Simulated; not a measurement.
# In: energies, forces and stress near the listed structure, part 2 of 2

A set of self-consistent runs on In under further strains and shifts, swapped elements, distortions that keep the symmetry, other functionals, to map its energy surface near the listed cell.

DFT PBE, scalar-relativistic, plane waves, PAW. The steps go on from the part before.

### Step 5. Functional and cell changed: PBEsol

Against the listed cell: strain xx, yy, zz, yz, xz, xy = -3.9, -3.9, +2.1, +0.0, +0.0, +0.0 %; atoms moved by 0.15 Å root mean square, at most 0.18 Å.

input.yaml reads:

```yaml
crystal:
  lattice:
    - [1.6044041062, 0.9263031426, 8.3792454558]
    - [-1.6044041062, 0.9263031426, 8.3792454558]
    - [0.0, -1.8526062852, 8.3792454558]
  atoms:
    - { symbol: In, position: [0.0, 0.0, 0.0] }
    - { symbol: In, position: [0.7705510743, 0.7705510743, 0.7705510743] }
    - { symbol: In, position: [0.2294489257, 0.2294489257, 0.2294489257] }
basis:
  ecutwfc: 420
kpoints:
  mp_grid: { grid: [15, 15, 15] }
hamiltonian:
  xc: pbesol
scf:
  occupations: { method: gaussian, width: 0.1 }
output:
  forces: true
  stress: true
  eigenvalues: true
```

On the command line:

```bash
dft run input.yaml --threads 1 --pin off --max-ram 1331MiB --backend cpu --events-out ev --progress --plain --runs-dir out
```

What it wrote, shortened:

```text
Warning: RAYON_NUM_THREADS=1 ignored (pool sized by the plan → 1); use --threads N
[...]
Pseudopotentials: kind: paw
Pseudopotential: In, paw, valence charge 13, recommended cutoff 420 eV (normal), In.paw
Functional definition: PBEsol
[...]
Crystal: 3 atoms, lattice volume = 74.718 Å³
Basis set: ecut = 420 eV, 1493 PW (Γ), FFT grids on a1−a3, a2−a3, a3, exchange–correlation on 48×48×120 points (8 copies of the dense FFT grid, shifted against one another)
Bands: 24, of which v1, the nominal top of the filled ones, is band 20 counted from 1 (19 counted from 0)
Symmetry: 12 space group operations
Space group: R-3m (ITA 166), of the structure as read, at distance tolerance 4.2e-5 Å
k-points: 344 of 3375
[...]
SCF iter   1: F=—  HF=-16576.101383 eV  |F-HF|=—  |Δ(HF+E_count)|=         —  Δρ=3.14e-3  dr2=9.51e-3  ethr=1.77e-3  ⟨swp⟩=5.9  Hψ=36710  notcnv=0
[...]
SCF iter   7: F=-16576.093733 eV  HF=-16576.093733 eV  |F-HF|=5.65e-8  |Δ(HF+E_count)|=   2.85e-7  Δρ=6.74e-6  dr2=7.64e-8  ethr=2.56e-10  ⟨swp⟩=5.1  Hψ=37465  notcnv=0
[...]
SCF converged after 7 iterations
Free energy (F): -16576.093733 eV
[...]
E sigma→0 (E₀):  -16576.089828 eV
Entropy (-TS):   -0.007809 eV (-2.603 meV/atom)
Fermi energy:    10.790130 eV
[...]
--- Forces (eV/Å), atoms counted from 1 ---
  atom   1  In     0.00000000     0.00000000     0.00000000
  atom   2  In    -0.00000000    -0.00000000     0.49130015
  atom   3  In     0.00000000     0.00000000    -0.49130015
[...]
--- Stress (GPa, compression-positive) ---
        2.475715      -0.000000       0.000000
       -0.000000       2.475715       0.000000
        0.000000       0.000000       1.985770
  P = ⅓ Tr σ = 2.3124 GPa (23.124 kbar)
--- Band table (eV; the first three rows and the last of 344) ---
  k-point 0: bands = ["-4.0086", "-3.9013", "-3.9013", "-3.8915", "-3.8898", "-3.8308", "-3.8308", "-3.7990", "-3.7990", "-3.6709", "-3.6709", "-3.5454", "-3.5454", "-3.4926", "-3.4926", "0.7031", "2.8284", "3.7688", "10.2251", "11.0441", "20.4483", "20.4483", "20.4901", "20.9787"]
[...]
```

It took 36 s on 1 thread of an Arm CPU, shared host; peak memory 0.67 GiB.

### Step 6. One element swapped, cell strained: In → Sc, first probe

What differs from the listed cell: Sc takes all sites of In, and lengths are scaled by 1.118 as a first guess of the size; strain xx, yy, zz, yz, xz, xy = -2.2, -2.2, -2.2, +0.0, +0.0, +0.0 %.

input.yaml reads:

```yaml
crystal:
  lattice:
    - [1.8268030694, 1.0547052439, 8.9800481806]
    - [-1.8268030694, 1.0547052439, 8.9800481806]
    - [0.0, -2.1094104877, 8.9800481806]
  atoms:
    - { symbol: Sc, position: [0.0, 0.0, 0.0] }
    - { symbol: Sc, position: [0.77801224, 0.77801224, 0.77801224] }
    - { symbol: Sc, position: [0.22198776, 0.22198776, 0.22198776] }
basis:
  ecutwfc: 420
kpoints:
  mp_grid: { grid: [6, 6, 6] }
hamiltonian:
  xc: pbe
scf:
  occupations: { method: gaussian, width: 0.1 }
output:
  forces: true
  stress: true
  eigenvalues: true
```

On the command line:

```bash
dft run input.yaml --threads 1 --pin off --max-ram 1331MiB --backend cpu --events-out ev --progress --plain --runs-dir out
```

What it wrote, shortened:

```text
[...]
SCF converged after 7 iterations
Free energy (F): -6406.181897 eV
[...]
E sigma→0 (E₀):  -6406.160636 eV
Entropy (-TS):   -0.042522 eV (-14.174 meV/atom)
Fermi energy:    5.914595 eV
[...]
--- Forces (eV/Å), atoms counted from 1 ---
  atom   1  Sc    -0.00000000     0.00000000    -0.00000000
  atom   2  Sc    -0.00000000     0.00000000     0.06171247
  atom   3  Sc     0.00000000    -0.00000000    -0.06171247
[...]
--- Stress (GPa, compression-positive) ---
       -9.673042      -0.000000      -0.000000
       -0.000000      -9.673042      -0.000000
       -0.000000      -0.000000     -10.778083
  P = ⅓ Tr σ = -10.0414 GPa (-100.414 kbar)
--- Band table (eV; the first three rows and the last of 32) ---
  k-point 0: bands = ["-44.4153", "-44.3826", "-44.3769", "-22.9986", "-22.9838", "-22.9465", "-22.9465", "-22.9101", "-22.9101", "-22.9047", "-22.9011", "-22.9011", "1.5070", "3.3712", "3.3858", "6.2172", "6.2431", "6.9955", "6.9955", "7.0236", "7.0989"]
[...]
```

Wall time 4.3 s (1 thread of an Arm CPU, shared host); peak memory 0.35 GiB.

### Step 7. One element swapped, cell strained: In → Sc

input.yaml, as its differences from that of step 6:

```diff
@@ -12,3 +12,3 @@
 kpoints:
-  mp_grid: { grid: [6, 6, 6] }
+  mp_grid: { grid: [15, 15, 15] }
 hamiltonian:
```

On the command line:

```bash
dft run input.yaml --threads 1 --pin off --max-ram 1331MiB --backend cpu --events-out ev --progress --plain --runs-dir out
```

What it wrote:

```text
Warning: RAYON_NUM_THREADS=1 ignored (pool sized by the plan → 1); use --threads N
basis.fft_grid_basis auto: the FFT boxes are laid along the combinations [[1, 0, -1], [0, 1, -1], [0, 0, 1]] of the cell's own vectors, 3.654, 3.654 and 9.224 Å long. The dense box has 25×25×64 points. Along the cell's own vectors, as sized, it would have 64×64×64, 6.55 times as many. Of the 12 symmetry operations that the crystal satisfies within crystal.symmetry.tolerance (time reversal apart; of a slab, those that keep its plane) the dense box along the cell's own vectors carries 12, and the one as laid loses 8 of those. basis.fft_grid_basis: typed keeps the cell's own vectors: state it where this run's energies or levels are differenced outside the engine with another run's, or held beside a run that keeps those vectors.
Engine: dft, aarch64-unknown-linux-gnu
Pseudopotentials: kind: paw
Pseudopotential: Sc, paw, valence charge 11, recommended cutoff 420 eV (normal), Sc.paw
Functional definition: PBE
  parameter kappa = 0.804
  parameter beta = 0.06672455060314922
  exchange = pbe_x(kappa = kappa, mu = beta*pi^2/3)
  correlation = pbe_c(beta = beta)
Crystal: 3 atoms, lattice volume = 103.813 Å³
Basis set: ecut = 420 eV, 2011 PW (Γ), FFT grids on a1−a3, a2−a3, a3, exchange–correlation on 50×50×128 points (8 copies of the dense FFT grid, shifted against one another)
Bands: 21, of which v1, the nominal top of the filled ones, is band 17 counted from 1 (16 counted from 0)
Symmetry: 12 space group operations
Space group: R-3m (ITA 166), of the structure as read, at distance tolerance 4.7e-5 Å
k-points: 344 of 3375
Non-local potential: Sc, projectors of the file, l = 0: 3, l = 1: 2, l = 2: 3, l = 3: 1
PAW form: soft (Blöchl's): semilocal exchange-correlation on the pseudo side does not see the compensation charge
PAW one-centre angular grid: Sc, 590 points (default); XC on 64 Gauss nodes
Initial density: superposition of atomic densities (neutral atoms: chi_scale 0, normalization atom), corrected by the library's trained network
Initial wavefunctions: pseudopotential atomic-orbital guess
Functional: x = pbe(κ = 0.804, μ = 0.2195149727645171), c = pbe(β = 0.06672455060314922)
SCF iter   1: F=—  HF=-6406.176943 eV  |F-HF|=—  |Δ(HF+E_count)|=         —  Δρ=1.60e-3  dr2=3.00e-3  ethr=1.77e-3  ⟨swp⟩=3.8  Hψ=25350  notcnv=0
preconditioner: auto → Kerker (q_TF=auto, 2.254 Å⁻¹)  [metal: Δε(μ)=0.001 eV  Ē_g=1.768 eV  σ=0.100 eV  W_gap=0.00  n_scr=24 (ndim 8)  ℏωp=10.9 eV  f_vac=0.000  D(μ)=9.29/eV (n_scr^D=112)]
SCF iter   2: F=—  HF=-6406.178213 eV  |F-HF|=—  |Δ(HF+E_count)|=   1.27e-3  Δρ=1.05e-3  dr2=1.38e-3  ethr=9.10e-6  ⟨swp⟩=1.9  Hψ=11398  notcnv=0
SCF iter   3: F=—  HF=-6406.178555 eV  |F-HF|=—  |Δ(HF+E_count)|=   3.42e-4  Δρ=3.20e-4  dr2=1.32e-4  ethr=4.18e-6  ⟨swp⟩=2.0  Hψ=8416  notcnv=0
SCF iter   4: F=—  HF=-6406.178559 eV  |F-HF|=—  |Δ(HF+E_count)|=   4.04e-6  Δρ=1.12e-4  dr2=1.45e-5  ethr=4.01e-7  ⟨swp⟩=1.1  Hψ=7520  notcnv=0
SCF iter   5: F=—  HF=-6406.178566 eV  |F-HF|=—  |Δ(HF+E_count)|=   7.06e-6  Δρ=2.10e-5  dr2=4.34e-7  ethr=4.38e-8  ⟨swp⟩=2.4  Hψ=9970  notcnv=0
SCF iter   6: F=-6406.178566 eV  HF=-6406.178567 eV  |F-HF|=1.35e-8  |Δ(HF+E_count)|=   1.43e-7  Δρ=6.36e-6  dr2=5.71e-8  ethr=3.03e-10  ⟨swp⟩=6.1  Hψ=28462  notcnv=0
SCF 1 converged in 6 iterations: F = -6406.178566 eV  dr2 = 5.71e-8
SCF converged after 6 iterations
Free energy (F): -6406.178566 eV
Harris-Foulkes:  -6406.178567 eV  (|F-HF|=1.35e-8)
Internal energy: -6406.131815 eV  (E = F + TS)
E sigma→0 (E₀):  -6406.155191 eV
Entropy (-TS):   -0.046752 eV (-15.584 meV/atom)
Fermi energy:    5.918198 eV
--- Per-component energies (eV) ---
  E_band       = -636.383111
  E_kinetic    = 766.583118
  E_local      = -2938.918886  (includes V_loc(G=0)·N_el)
  E_nonlocal   = 247.238445
  E_hartree    = 1006.419482
  E_xc         = -306.222389
  E_vxc        = -378.278043  (∫ρ·V_xc dr)
  E_paw        = -2864.861563  (= ΣΔE_a)
  E_vpaw       = -345.836482  (= ΣTr[D̂ρ^β])
  E_aug_tail   = 0.000030  (compensation charges beyond the density's cutoff)
  E_ewald      = -2316.370051
  E_smearing   = -0.046752  (= −TS)
  E_closure    = -0.000000  (closes the sum)
  Σ components = -6406.178566   (vs F -6406.178566, Δ=0.00e0)
--- Forces (eV/Å), atoms counted from 1 ---
  atom   1  Sc    -0.00000000     0.00000000     0.00000000
  atom   2  Sc    -0.00000000     0.00000000     0.06802053
  atom   3  Sc     0.00000000    -0.00000000    -0.06802053
  max |Σ_I F_I| component: 6.74e-31 eV/Å
--- Stress (GPa, compression-positive) ---
       -9.677690      -0.000000      -0.000000
       -0.000000      -9.677690      -0.000000
       -0.000000      -0.000000     -10.728729
  P = ⅓ Tr σ = -10.0280 GPa (-100.280 kbar)
--- Band table (eV; the first three rows and the last of 344) ---
  k-point 0: bands = ["-44.4154", "-44.3828", "-44.3770", "-22.9999", "-22.9856", "-22.9462", "-22.9462", "-22.9094", "-22.9094", "-22.9063", "-22.9004", "-22.9004", "1.5072", "3.3720", "3.3857", "6.2161", "6.2430", "6.9958", "6.9958", "7.0228", "7.1002"]
  k-point 1: bands = ["-44.4150", "-44.3824", "-44.3767", "-22.9995", "-22.9849", "-22.9493", "-22.9472", "-22.9129", "-22.9105", "-22.9069", "-22.9041", "-22.9011", "1.5833", "3.3745", "3.5152", "6.1835", "6.2385", "6.9433", "6.9627", "7.0348", "7.1406"]
  k-point 2: bands = ["-44.4140", "-44.3812", "-44.3759", "-22.9984", "-22.9843", "-22.9574", "-22.9499", "-22.9222", "-22.9150", "-22.9135", "-22.9085", "-22.9033", "1.8089", "3.4984", "3.7752", "6.1193", "6.2071", "6.7923", "6.8374", "7.1138", "7.1431"]
  k-point 343: bands = ["-44.4149", "-44.3829", "-44.3763", "-23.0196", "-22.9508", "-22.9473", "-22.9435", "-22.9282", "-22.9114", "-22.9096", "-22.9041", "-22.9019", "2.0695", "2.1172", "4.5745", "5.8113", "6.7304", "6.7570", "6.9599", "7.0532", "7.0808"]
```

Run time: 46 s. Hardware: 1 thread of an Arm CPU, shared host.

The SCF converged, but the job hit its time limit in the analysis after it, so its record is incomplete and it isn't used below.

### Step 8. Summary of results

What follows sums up all 2 parts.

```
step                                         case  energy (meV/atom)  pressure (GPa)  largest force (eV/Å)  gap on the mesh (eV)
   2         a distortion that keeps the symmetry               +0.0             9.2                  0.43                  0.00
   3               a distortion of lower symmetry             -72.9*             3.8                  0.50                  0.00
   4              a change within the space group             -100.0            -1.2                  0.31                  0.00
   5          functional and cell changed: PBEsol                n/a             2.3                  0.49                  0.00
   7  one element swapped, cell strained: In → Sc            timeout
```

Energies are counted from step 2, with the smearing taken to zero; a star marks another k mesh, which can shift energies by itself, so starred rows don't rank against the others. Other atoms or functionals have another zero of energy (n/a). A gap of 0.00 means none on the mesh at this level.

What this shows: Among the distorted cells of the listed formula and level the largest force, 0.50 eV/Å, comes in step 3, shared by 2 atoms. The distorted cells of the listed formula and level show no gap on the mesh.
